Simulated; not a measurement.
# An interface of HfN on TiC

This session takes TiC and sets out to strain HfN to the base's plane, then build the interface, and read its line-up and energy.

Method: DFT r2SCAN, scalar-relativistic, plane waves, PAW.

6 further runs of the same task are left out: 3 that didn't finish, 3 set aside as unsound or not needed.

**1. Starting point**

Symmetry: Fm-3m, No. 225, cubic system. Conventional cell: a = 4.328 Å, b = 4.328 Å, c = 4.328 Å, α = 90.00°, β = 90.00°, γ = 90.00°. Ti (site symmetry m-3m) has 6 C at 2.16 Å in its first shell of neighbours. C (site symmetry m-3m) is surrounded by 6 Ti at 2.16 Å.

Coordinates:

```
CELL_PARAMETERS angstrom
0.00000 2.16400 2.16400
2.16400 0.00000 2.16400
2.16400 2.16400 0.00000
ATOMIC_POSITIONS crystal
Ti 0.00000 0.00000 0.00000
C 0.50000 0.50000 0.50000
```

It is the result of an earlier relaxation at this level (volume 10.13 Å³/atom; gap on the mesh: none (metal)).

**2. The film's bulk: HfN**

Relaxed beforehand at this level: -8060.8173 eV/atom, gap on the mesh none (metal).

```cif
data_structure
_symmetry_space_group_name_H-M 'Fm-3m'
_symmetry_Int_Tables_number 225
_cell_length_a 4.5254
_cell_length_b 4.5254
_cell_length_c 4.5254
_cell_angle_alpha 90.000
_cell_angle_beta 90.000
_cell_angle_gamma 90.000
_cell_volume 92.68
loop_
_atom_site_label
_atom_site_type_symbol
_atom_site_symmetry_multiplicity
_atom_site_Wyckoff_symbol
_atom_site_fract_x
_atom_site_fract_y
_atom_site_fract_z
_atom_site_occupancy
Hf1 Hf 4 a 0.00000 0.00000 0.00000 1
N1 N 4 b 0.50000 0.00000 0.00000 1
```

**3. Bulk reference on the slab's mesh**

Input file input.yaml:

```yaml
crystal:
  lattice:
    - [3.060358149, 0.0, 0.0]
    - [-1.5301790745, 2.6503479017, 0.0]
    - [1.5301790745, 0.8834493006, 2.4987719651]
  atoms:
    - { symbol: Ti, position: [0.0, 0.0, 0.0] }
    - { symbol: C, position: [0.0, 0.5, 0.5] }
basis:
  ecutwfc: 500
kpoints:
  mp_grid: { grid: [12, 12, 14] }
hamiltonian:
  xc: r2scan
scf:
  occupations: { method: gaussian, width: 0.1 }
output:
  forces: true
  stress: true
  eigenvalues: true
```

Command:

```console
$ dft run input.yaml --threads 2 --pin off --max-ram 5120MiB --backend cpu --events-out ev --progress --plain --runs-dir out
```

The program printed (excerpt; [...] marks lines left out):

```text
Warning: crystal.symmetry: narrowed to the stabiliser of the k-point mesh — unitary ops 48 → 4; excluded 44 operations that carry a point of the 12×12×14 mesh (shift [0, 0, 0]) off the mesh (the run samples exactly the mesh kpoints.mp_grid names, as under crystal.symmetry.detect: false, [...]
Warning: RAYON_NUM_THREADS=2 ignored (pool sized by the plan → 2); use --threads N
[...]
Pseudopotentials: kind: paw
Pseudopotential: Ti, paw, valence charge 12, recommended cutoff 500 eV (meta_gga), Ti.paw
Pseudopotential: C, paw, valence charge 4, recommended cutoff 500 eV (meta_gga), C.paw
Functional definition: r2SCAN
[...]
Crystal: 2 atoms, lattice volume = 20.268 Å³
Basis set: ecut = 500 eV, 531 PW (Γ), exchange–correlation on 96×96×96 points (64 copies of the dense FFT grid, shifted against one another)
[...]
SCF iter   6: F=-2758.016887 eV  HF=-2758.016887 eV  |F-HF|=1.92e-10  |Δ(HF+E_count)|=   8.16e-7  Δρ=1.70e-5  dr2=4.67e-8  dr2_τ=4.14e-9  ethr=6.25e-10  ⟨swp⟩=5.9  Hψ=31746  notcnv=0
[...]
SCF converged after 6 iterations
Free energy (F): -2758.016887 eV
[...]
E sigma→0 (E₀):  -2758.016480 eV
Entropy (-TS):   -0.000815 eV (-0.407 meV/atom)
Fermi energy:    14.810739 eV
[...]
--- Forces (eV/Å), atoms counted from 1 ---
  atom   1  Ti     0.00000000     0.00000000     0.00000000
  atom   2  C      0.00000000     0.00000000    -0.00000000
[...]
--- Stress (GPa, compression-positive) ---
       -0.129316      -0.007619      -0.042720
       -0.007619      -0.120519      -0.024664
       -0.042719      -0.024664       0.091258
  P = ⅓ Tr σ = -0.0529 GPa (-0.529 kbar)
--- Band table (eV; the first three rows and the last of 554) ---
  k-point 0: bands = ["-44.2061", "-19.1714", "-19.1713", "-19.1704", "1.5374", "15.6360", "15.6362", "15.6362", "16.4672", "16.4673", "16.4675", "16.5274"]
[...]
```

Wall time 9.2 s (2 threads of Arm Neoverse V1, shared host); peak memory 0.5 GiB.

**4. Changing settings: ecutwfc 550 eV**

input.yaml, as its differences from that of step 3:

```diff
@@ -9,3 +9,3 @@
 basis:
-  ecutwfc: 500
+  ecutwfc: "550 eV"
 kpoints:
@@ -18,3 +18,3 @@
   forces: true
+  eigenvalues: true
   stress: true
-  eigenvalues: true
```

Command:

```console
$ dft run input.yaml --threads 2 --pin off --max-ram 5120MiB --backend cpu --events-out ev --progress --plain --runs-dir out
```

The program printed (excerpt; [...] marks lines left out):

```text
Warning: crystal.symmetry: narrowed to the stabiliser of the k-point mesh — unitary ops 48 → 4; excluded 44 operations that carry a point of the 12×12×14 mesh (shift [0, 0, 0]) off the mesh (the run samples exactly the mesh kpoints.mp_grid names, as under crystal.symmetry.detect: false, [...]
Warning: RAYON_NUM_THREADS=2 ignored (pool sized by the plan → 2); use --threads N
[...]
[... 3 set-up lines as earlier in the session ...]
[...]
E sigma→0 (E₀):  -2758.017790 eV
Entropy (-TS):   -0.000815 eV (-0.407 meV/atom)
Fermi energy:    14.810584 eV
[...]
--- Forces (eV/Å), atoms counted from 1 ---
  atom   1  Ti     0.00000000     0.00000000     0.00000000
  atom   2  C      0.00000000     0.00000000     0.00000000
[...]
--- Stress (GPa, compression-positive) ---
       -0.135986      -0.007596      -0.042719
       -0.007596      -0.127215      -0.024664
       -0.042718      -0.024663       0.084720
  P = ⅓ Tr σ = -0.0595 GPa (-0.595 kbar)
--- Band table (eV; the first three rows and the last of 554) ---
  k-point 0: bands = ["-44.2064", "-19.1716", "-19.1715", "-19.1707", "1.5371", "15.6358", "15.6360", "15.6360", "16.4670", "16.4671", "16.4674", "16.5272"]
[...]
```

It took 9.3 s on 2 threads of Arm Neoverse V1, shared host; peak memory 0.52 GiB.

| run | ending | energy change | pressure (GPa) | gap (eV) | force (eV/Å) | cycles | time |
| --- | --- | --- | --- | --- | --- | --- | --- |
| step 3 | converged | 0 | -0.1 | 0.00 | 0.00 | 6 | 9.2 s |
| variant | converged | -0.7 meV/atom | -0.1 | 0.00 | 0.00 | 6 | 9.3 s |

Changing the cutoff moves the energy by -0.7 meV/atom. More plane waves (550 against 500 eV) lower the energy, so the reference carries at least that much basis error.

Bulk reference and slab share their plane, in-plane mesh and smearing. Its energy with the smearing taken to zero: -1379.0082 eV/atom.

**5. HfN strained to the base's plane**

The (111) plane of HfN is fitted to the (111) plane of TiC, a strain of -4.4 % along x and -4.4 % along y; the third vector and the atoms relax.

Input file input.yaml:

```yaml
crystal:
  lattice:
    - [3.060358149, 0.0, 0.0]
    - [-1.5301790745, 2.6503479017, 0.0]
    - [1.5301790745, 0.8834493006, 2.756382839]
  atoms:
    - { symbol: Hf, position: [0.0, 0.0, 0.0] }
    - { symbol: "N", position: [0.0, 0.5, 0.5] }
basis:
  ecutwfc: 500
kpoints:
  mp_grid: { grid: [12, 12, 12] }
hamiltonian:
  xc: r2scan
scf:
  occupations: { method: gaussian, width: 0.1 }
output:
  forces: true
  stress: true
  eigenvalues: true
relax:
  adjacent_minimum: "off"
  f_tol: 0.01
  max_steps: 50
  cell: { fix: [a, b, gamma], stress_tol: 0.1 }
```

Command:

```console
$ dft run input.yaml --threads 2 --pin off --max-ram 5120MiB --backend cpu --events-out ev --progress --plain --runs-dir out
```

The program printed:

```text
Warning: RAYON_NUM_THREADS=2 ignored (pool sized by the plan → 2); use --threads N
Engine: dft, aarch64-unknown-linux-gnu
[... 1 set-up line as earlier in the session ...]
Pseudopotential: Hf, paw, valence charge 26, recommended cutoff 500 eV (meta_gga), Hf.paw
Pseudopotential: N, paw, valence charge 5, recommended cutoff 500 eV (meta_gga), N.paw
[... 1 set-up line as earlier in the session ...]
  parameter k0 = 0.174
  parameter k1 = 0.065
  parameter a1 = 4.9479
  exchange = r2scan_x(k0 = k0, k1 = k1, a1 = a1)
  correlation = r2scan_c
Crystal: 2 atoms, lattice volume = 22.357 Å³
Basis set: ecut = 500 eV, 563 PW (Γ), exchange–correlation on 96×96×96 points (64 copies of the dense FFT grid, shifted against one another)
Bands: 20, of which v1, the nominal top of the filled ones, is band 16 counted from 1 (15 counted from 0)
Symmetry: 12 space group operations
Space group: R-3m (ITA 166), of the structure as read, at distance tolerance 2.8e-5 Å
k-points: 189 of 1728
Non-local potential: Hf, projectors of the file, l = 0: 3, l = 1: 2, l = 2: 2, l = 3: 3
Non-local potential: N, projectors of the file, l = 0: 2, l = 1: 2, l = 2: 1
PAW form: soft (Blöchl's): semilocal exchange-correlation on the pseudo side does not see the compensation charge
PAW frozen core: Hf, regenerated for the run's functional (the file was generated under x = pbe(κ = 0.804, μ = 0.2195149727645171), c = pbe(β = 0.06672455060314922))
PAW frozen core: N, regenerated for the run's functional (the file was generated under x = pbe(κ = 0.804, μ = 0.2195149727645171), c = pbe(β = 0.06672455060314922))
PAW one-centre angular grid: Hf, 974 points (default); XC on 160 Gauss nodes
PAW one-centre angular grid: N, 302 points (default); XC on 160 Gauss nodes
Initial density: superposition of atomic densities (neutral atoms: chi_scale 0, normalization atom), corrected by the library's trained network
Initial wavefunctions: pseudopotential atomic-orbital guess
Functional: x = r2scan, c = r2scan; τ floored in thin density (d = 2e-4 eV/Å³)
SCF iter   1: F=—  HF=-16121.425011 eV  |F-HF|=—  |Δ(HF+E_count)|=         —  Δρ=1.19e-2  dr2=2.63e-2  dr2_τ=1.46e-1  ethr=1.77e-3  ⟨swp⟩=4.7  Hψ=15290  notcnv=0
preconditioner: auto → Kerker (q_TF=auto, 2.881 Å⁻¹)  [metal: Δε(μ)=0.098 eV  Ē_g=20.141 eV  σ=0.100 eV  W_gap=0.47  n_scr=14 (ndim 8)  ℏωp=42.3 eV  f_vac=0.000  D(μ)=0.48/eV (n_scr^D=0)]
SCF iter   2: F=—  HF=-16121.487058 eV  |F-HF|=—  |Δ(HF+E_count)|=   6.20e-2  Δρ=7.90e-3  dr2=1.54e-2  dr2_τ=8.13e-4  ethr=8.50e-5  ⟨swp⟩=2.0  Hψ=8999  notcnv=0  defer=75
SCF iter   3: F=—  HF=-16121.485054 eV  |F-HF|=—  |Δ(HF+E_count)|=   2.00e-3  Δρ=5.05e-3  dr2=4.48e-3  dr2_τ=3.25e-4  ethr=4.97e-5  ⟨swp⟩=2.6  Hψ=5849  notcnv=0  defer=75
SCF iter   4: F=—  HF=-16121.485139 eV  |F-HF|=—  |Δ(HF+E_count)|=   8.54e-5  Δρ=1.77e-3  dr2=6.24e-4  dr2_τ=3.07e-5  ethr=1.45e-5  ⟨swp⟩=1.5  Hψ=4871  notcnv=0  defer=75
SCF iter   5: F=—  HF=-16121.485220 eV  |F-HF|=—  |Δ(HF+E_count)|=   8.03e-5  Δρ=3.62e-4  dr2=2.68e-5  dr2_τ=7.50e-7  ethr=2.01e-6  ⟨swp⟩=2.0  Hψ=5711  notcnv=0  defer=75
SCF iter   6: F=—  HF=-16121.485240 eV  |F-HF|=—  |Δ(HF+E_count)|=   2.02e-5  Δρ=7.63e-5  dr2=1.13e-6  dr2_τ=2.18e-8  ethr=8.63e-8  ⟨swp⟩=2.0  Hψ=6351  notcnv=0  defer=75
SCF iter   7: F=—  HF=-16121.485242 eV  |F-HF|=—  |Δ(HF+E_count)|=   2.00e-6  Δρ=1.76e-5  dr2=4.72e-8  dr2_τ=5.62e-9  ethr=3.23e-10  ⟨swp⟩=5.3  Hψ=18608  notcnv=0
SCF iter   8: F=-16121.485242 eV  HF=-16121.485242 eV  |F-HF|=3.86e-9  |Δ(HF+E_count)|=   5.15e-8  Δρ=6.92e-6  dr2=1.00e-8  dr2_τ=6.71e-10  ethr=1.52e-10  ⟨swp⟩=4.1  Hψ=13444  notcnv=0
the search or the solves at the SCF's close seem to have found levels that the self-consistency loop had missed (the run counts 1). By its estimate they hold under 1e-12 electrons; where the run keeps them, the occupations were computed again with them
SCF 1 converged in 8 iterations: F = -16121.485242 eV  dr2 = 1.00e-8
relax step   1: F+E_penalty+E_count = -16121.48524186 eV  Δ(F+E_penalty+E_count) = +0.000e0 eV  max|allowed force component| = 3.287e-31 eV/Å  Δτ_max = 0.0000 Å  P = +11.227 GPa  Ω = 22.357 Å³  fix = [a, b, gamma]  reactions: a +20.768, b +20.768 GPa  (8 SCF iters, dr2 threshold 1.00e-7 eV, accepted)
Crystal: 2 atoms, lattice volume = 21.825 Å³
Basis set: ecut = 500 eV, 549 PW (Γ), exchange–correlation on 96×96×96 points (64 copies of the dense FFT grid, shifted against one another)
Initial density: handed on by an earlier stage of this run
Initial wavefunctions: those handed on with the density
iter 1 solved again at ethr=6.87e-6 eV; its pass at ethr=3.10e-3 eV (dr2=2.13e-3 eV) is discarded
SCF iter   1: F=—  HF=-16121.471768 eV  |F-HF|=—  |Δ(HF+E_count)|=         —  Δρ=3.66e-3  dr2=2.32e-3  dr2_τ=1.94e-2  ethr=6.87e-6  ⟨swp⟩=1.9  Hψ=21597  notcnv=0
preconditioner: auto → Kerker (q_TF=auto, 2.893 Å⁻¹)  [metal: Δε(μ)=0.048 eV  Ē_g=20.089 eV  σ=0.100 eV  W_gap=0.27  n_scr=14 (ndim 8)  ℏωp=42.8 eV  f_vac=0.000  D(μ)=0.53/eV (n_scr^D=0)]
SCF iter   2: F=—  HF=-16121.490900 eV  |F-HF|=—  |Δ(HF+E_count)|=   1.91e-2  Δρ=2.29e-3  dr2=1.14e-3  dr2_τ=4.82e-5  ethr=6.87e-6  ⟨swp⟩=2.0  Hψ=6776  notcnv=0
SCF iter   3: F=—  HF=-16121.490946 eV  |F-HF|=—  |Δ(HF+E_count)|=   4.61e-5  Δρ=1.62e-3  dr2=5.20e-4  dr2_τ=1.05e-4  ethr=3.68e-6  ⟨swp⟩=2.0  Hψ=5953  notcnv=0
SCF iter   4: F=—  HF=-16121.490836 eV  |F-HF|=—  |Δ(HF+E_count)|=   1.10e-4  Δρ=5.65e-4  dr2=6.78e-5  dr2_τ=1.84e-6  ethr=1.68e-6  ⟨swp⟩=2.0  Hψ=5503  notcnv=0
SCF iter   5: F=—  HF=-16121.490838 eV  |F-HF|=—  |Δ(HF+E_count)|=   1.99e-6  Δρ=1.58e-4  dr2=4.72e-6  dr2_τ=9.11e-7  ethr=2.19e-7  ⟨swp⟩=2.0  Hψ=6347  notcnv=0
SCF iter   6: F=—  HF=-16121.490837 eV  |F-HF|=—  |Δ(HF+E_count)|=   1.07e-6  Δρ=1.17e-4  dr2=2.63e-6  dr2_τ=2.34e-7  ethr=1.52e-8  ⟨swp⟩=2.0  Hψ=6520  notcnv=0
SCF iter   7: F=—  HF=-16121.490837 eV  |F-HF|=—  |Δ(HF+E_count)|=   6.50e-7  Δρ=5.41e-5  dr2=5.82e-7  dr2_τ=2.89e-8  ethr=8.48e-9  ⟨swp⟩=2.0  Hψ=6685  notcnv=0
SCF iter   8: F=-16121.490837 eV  HF=-16121.490837 eV  |F-HF|=3.21e-8  |Δ(HF+E_count)|=   4.08e-8  Δρ=1.79e-5  dr2=6.90e-8  dr2_τ=3.72e-9  ethr=6.45e-10  ⟨swp⟩=5.9  Hψ=17694  notcnv=0
SCF 2 converged in 8 iterations: F = -16121.490837 eV  dr2 = 6.90e-8
relax step   2: F+E_penalty+E_count = -16121.49083735 eV  Δ(F+E_penalty+E_count) = -5.595e-3 eV  max|allowed force component| = 6.574e-31 eV/Å  Δτ_max = 0.0000 Å  P = +19.250 GPa  Ω = 21.825 Å³  energy of the carried Pulay correction = +1.840e-4 eV  fix = [a, b, gamma]  reactions: a +26.555, b +26.555 GPa  (8 SCF iters, dr2 threshold 2.00e-7 eV, accepted)
Crystal: 2 atoms, lattice volume = 22.023 Å³
iter 1 solved again at ethr=1.19e-6 eV; its pass at ethr=3.10e-3 eV (dr2=3.68e-4 eV) is discarded
SCF iter   1: F=—  HF=-16121.491123 eV  |F-HF|=—  |Δ(HF+E_count)|=         —  Δρ=1.40e-3  dr2=3.49e-4  dr2_τ=2.76e-3  ethr=1.19e-6  ⟨swp⟩=2.0  Hψ=20196  notcnv=0
preconditioner: auto → Kerker (q_TF=auto, 2.888 Å⁻¹)  [metal: Δε(μ)=0.055 eV  Ē_g=20.056 eV  σ=0.100 eV  W_gap=0.30  n_scr=14 (ndim 8)  ℏωp=42.6 eV  f_vac=0.000  D(μ)=0.52/eV (n_scr^D=0)]
SCF iter   2: F=—  HF=-16121.493631 eV  |F-HF|=—  |Δ(HF+E_count)|=   2.51e-3  Δρ=8.71e-4  dr2=1.71e-4  dr2_τ=6.69e-6  ethr=1.13e-6  ⟨swp⟩=2.0  Hψ=6713  notcnv=0
SCF iter   3: F=—  HF=-16121.493636 eV  |F-HF|=—  |Δ(HF+E_count)|=   4.97e-6  Δρ=6.52e-4  dr2=8.50e-5  dr2_τ=1.56e-5  ethr=5.51e-7  ⟨swp⟩=2.0  Hψ=5951  notcnv=0
SCF iter   4: F=—  HF=-16121.493618 eV  |F-HF|=—  |Δ(HF+E_count)|=   1.85e-5  Δρ=2.09e-4  dr2=9.24e-6  dr2_τ=2.39e-7  ethr=2.74e-7  ⟨swp⟩=2.0  Hψ=5571  notcnv=0
SCF iter   5: F=—  HF=-16121.493618 eV  |F-HF|=—  |Δ(HF+E_count)|=   3.67e-8  Δρ=6.21e-5  dr2=7.44e-7  dr2_τ=1.12e-7  ethr=2.98e-8  ⟨swp⟩=2.4  Hψ=6260  notcnv=0
SCF iter   6: F=—  HF=-16121.493618 eV  |F-HF|=—  |Δ(HF+E_count)|=   1.61e-7  Δρ=4.38e-5  dr2=4.23e-7  dr2_τ=3.19e-8  ethr=6.45e-10  ⟨swp⟩=5.9  Hψ=18383  notcnv=0
SCF iter   7: F=-16121.493618 eV  HF=-16121.493618 eV  |F-HF|=4.56e-8  |Δ(HF+E_count)|=   3.58e-8  Δρ=2.37e-5  dr2=1.06e-7  dr2_τ=6.26e-9  ethr=6.45e-10  ⟨swp⟩=3.0  Hψ=16002  notcnv=0
SCF 3 converged in 7 iterations: F = -16121.493618 eV  dr2 = 1.06e-7
relax step   3: F+E_penalty+E_count = -16121.49361762 eV  Δ(F+E_penalty+E_count) = -2.780e-3 eV  max|allowed force component| = 3.287e-31 eV/Å  Δτ_max = 0.0000 Å  P = +16.138 GPa  Ω = 22.023 Å³  energy of the carried Pulay correction = +1.152e-4 eV  fix = [a, b, gamma]  reactions: a +24.216, b +24.216 GPa  (7 SCF iters, dr2 threshold 2.00e-7 eV, accepted)
Initial wavefunctions: pseudopotential atomic-orbital guess (no wavefunctions were taken with the density)
iter 1 solved again at ethr=8.03e-9 eV; its pass at ethr=3.10e-3 eV (dr2=2.49e-6 eV) is discarded
SCF iter   1: F=—  HF=-16121.493503 eV  |F-HF|=—  |Δ(HF+E_count)|=         —  Δρ=4.46e-5  dr2=1.39e-7  dr2_τ=1.47e-7  ethr=8.03e-9  ⟨swp⟩=3.3  Hψ=27123  notcnv=0
preconditioner: auto → Kerker (q_TF=auto, 2.888 Å⁻¹)  [metal: Δε(μ)=0.063 eV  Ē_g=20.051 eV  σ=0.100 eV  W_gap=0.34  n_scr=14 (ndim 8)  ℏωp=42.6 eV  f_vac=0.000  D(μ)=0.51/eV (n_scr^D=0)]
SCF iter   2: F=—  HF=-16121.493503 eV  |F-HF|=—  |Δ(HF+E_count)|=   8.31e-8  Δρ=2.25e-5  dr2=3.10e-8  dr2_τ=1.38e-8  ethr=4.48e-10  ⟨swp⟩=2.0  Hψ=6011  notcnv=0
SCF iter   3: F=—  HF=-16121.493503 eV  |F-HF|=—  |Δ(HF+E_count)|=   3.36e-8  Δρ=6.38e-6  dr2=5.90e-9  dr2_τ=5.58e-10  ethr=1.00e-10  ⟨swp⟩=2.0  Hψ=6090  notcnv=0
SCF iter   4: F=—  HF=-16121.493503 eV  |F-HF|=—  |Δ(HF+E_count)|=   3.59e-9  Δρ=2.39e-6  dr2=1.25e-9  dr2_τ=1.37e-10  ethr=1.90e-11  ⟨swp⟩=2.0  Hψ=6713  notcnv=0
SCF iter   5: F=—  HF=-16121.493503 eV  |F-HF|=—  |Δ(HF+E_count)|=  1.64e-10  Δρ=1.29e-6  dr2=2.95e-10  dr2_τ=2.71e-11  ethr=4.02e-12  ⟨swp⟩=2.0  Hψ=6329  notcnv=0
SCF iter   6: F=-16121.493503 eV  HF=-16121.493503 eV  |F-HF|=2.00e-11  |Δ(HF+E_count)|=  1.64e-11  Δρ=4.05e-7  dr2=3.47e-11  dr2_τ=3.55e-12  ethr=1.00e-12  ⟨swp⟩=4.8  Hψ=14329  notcnv=0
SCF 4 converged in 6 iterations: F = -16121.493503 eV  dr2 = 3.47e-11
relax step   4: F+E_penalty+E_count = -16121.49350284 eV  Δ(F+E_penalty+E_count) = +1.148e-4 eV  max|allowed force component| = 1.315e-31 eV/Å  Δτ_max = 0.0000 Å  P = +16.141 GPa  Ω = 22.023 Å³  fix = [a, b, gamma]  reactions: a +24.220, b +24.220 GPa  stress off target by 1.78e-2 GPa on what of the cell is left free  SCF on the basis re-selected at this cell (its energy is not comparable with the rows above)  (6 SCF iters)
basis re-selected at this cell: Δ(F+E_penalty+E_count) = +1.148e-4 eV, ΔP = +0.003 GPa vs the last step (what re-selecting the basis moved, of the pressure what is left beyond the Pulay correction that the steps carried, after the strain that the cell walked since its last selection, with what the two solves' SCF thresholds leave and, on support functions, any second-order correction that the steps lacked; it is no measure of the basis error at this ecutwfc). This SCF's stress stands 1.78e-2 GPa from its target on what of the cell is left free (relax.cell.stress_tol is 1.00e-1 GPa) and its largest allowed force component is 1.31e-31 eV/Å (relax.f_tol is 1.00e-2 eV/Å): within both
SCF converged after 6 iterations
Free energy (F): -16121.493503 eV
Harris-Foulkes:  -16121.493503 eV  (|F-HF|=2.00e-11)
Internal energy: -16121.490962 eV  (E = F + TS)
E sigma→0 (E₀):  -16121.492232 eV
Entropy (-TS):   -0.002541 eV (-1.271 meV/atom)
Fermi energy:    25.099509 eV
--- Per-component energies (eV) ---
  E_band       = 200.000989
  E_kinetic    = 562.259802
  E_local      = -4596.074177  (includes V_loc(G=0)·N_el)
  E_nonlocal   = -1202.535788
  E_hartree    = 2199.580745
  E_xc         = -346.103298
  E_vxc        = -382.047149  (∫ρ·V_xc dr)
  E_paw        = -7081.987415  (= ΣΔE_a)
  E_vpaw       = 1399.955383  (= ΣTr[D̂ρ^β])
  E_aug_tail   = 0.000018  (compensation charges beyond the density's cutoff)
  E_vtau       = 19.281360  (kinetic-family band-sum trace: ∫τ·v_τ [+ j·A + Jᵃ·Aᵃ] dr)
  E_ewald      = -5656.922807
  E_core_change = 0.291957  (= ΣΔE_core)
  E_smearing   = -0.002541  (= −TS)
  E_closure    = -0.000000  (closes the sum)
  Σ components = -16121.493503   (vs F -16121.493503, Δ=0.00e0)
--- Forces (eV/Å), atoms counted from 1 ---
  atom   1  Hf    -0.00000000     0.00000000     0.00000000
  atom   2  N      0.00000000     0.00000000     0.00000000
  max |Σ_I F_I| component: 2.63e-31 eV/Å
--- Stress (GPa, compression-positive) ---
       24.219801       0.000000       0.000000
        0.000000      24.219801      -0.000000
        0.000000      -0.000000      -0.017792
  P = ⅓ Tr σ = 16.1406 GPa (161.406 kbar)
--- Band table (eV; the first three rows and the last of 189) ---
  k-point 0: bands = ["-39.4571", "-7.2480", "-7.1182", "-7.1182", "6.2045", "12.1208", "12.1558", "12.1558", "12.1950", "12.3089", "12.3122", "12.3122", "21.5339", "22.0131", "22.0131", "23.7252", "25.1454", "25.1454", "27.4346", "27.4346"]
  k-point 1: bands = ["-39.4534", "-7.3217", "-7.1218", "-7.1218", "6.3670", "12.1225", "12.1622", "12.1622", "12.1986", "12.3080", "12.3080", "12.3090", "20.7420", "21.6203", "21.6203", "24.2787", "25.4080", "25.4080", "27.9090", "27.9090"]
  k-point 2: bands = ["-39.4433", "-7.5173", "-7.1318", "-7.1318", "6.8168", "12.1304", "12.1802", "12.1802", "12.2093", "12.2970", "12.2970", "12.3093", "19.3481", "20.8167", "20.8167", "25.0687", "25.9961", "25.9961", "29.1229", "29.1229"]
  k-point 188: bands = ["-39.3464", "-8.0056", "-7.7798", "-7.4224", "8.1971", "12.1906", "12.2386", "12.2463", "12.2622", "12.2705", "12.2816", "12.3453", "17.5053", "18.9564", "18.9651", "26.5288", "27.2861", "29.7097", "31.8875", "33.0384"]
--- Relaxed structure (3 steps of the walk, 3 accepted, 1 SCFs on fresh bases) ---
  F+E_penalty+E_count = -16121.49350284 eV   max|allowed force component| = 1.315e-31 eV/Å   (the final SCF, on the basis selected at the relaxed cell)
  cell:  # Å, volume = 22.0226 Å³
    - [3.0603581489926546, -9.82178063920319e-41, -1.3948149329747193e-34]
    - [-1.5301790744963273, 2.650347901706361, -1.6025536963463662e-11]
    - [1.5301790744963273, 0.8834493005852043, 2.715148816868497]
  atoms:
    - { symbol: Hf, position: [4.5199527702344383e-35, 4.844470778455285e-35, 2.8165626592368705e-46] }
    - { symbol: N, position: [0.0, 0.5, 0.5] }
```

It took 28 s on 2 threads of Arm Neoverse V1, shared host; peak memory 0.46 GiB.

The steps of the relaxation:

```
step  energy from step 1 (eV/cell)  largest force component (eV/Å)  pressure (GPa)  volume (Å³)
   1                        0.0000                          0.0000           11.23        22.36
   2                       -0.0056                          0.0000           19.25        21.83
   3                       -0.0084                          0.0000           16.14        22.02
   4                       -0.0083                          0.0000           16.14        22.02
```

Step 1 is the start. Step 4 repeats the geometry before it on a plane-wave basis chosen anew for that cell, so its energy need not be comparable with the rows above.

Lengths and angles in the start's conventional setting:

|  | before | after | change |
| --- | --- | --- | --- |
| a (Å) | 3.060 | 3.060 | 0.0 % |
| b (Å) | 3.060 | 3.060 | 0.0 % |
| c (Å) | 8.269 | 8.145 | -1.5 % |
| volume (Å³/atom) | 11.18 | 11.01 | -1.5 % |
| shortest distance (Å) | 2.241 | 2.228 | -0.6 % |
| space group (0.01 Å) | R-3m | R-3m | same |

Forces and stress were held to the start's 12 operations: a distortion of lower symmetry was not tested.

(Continued in part 2 of 3.)
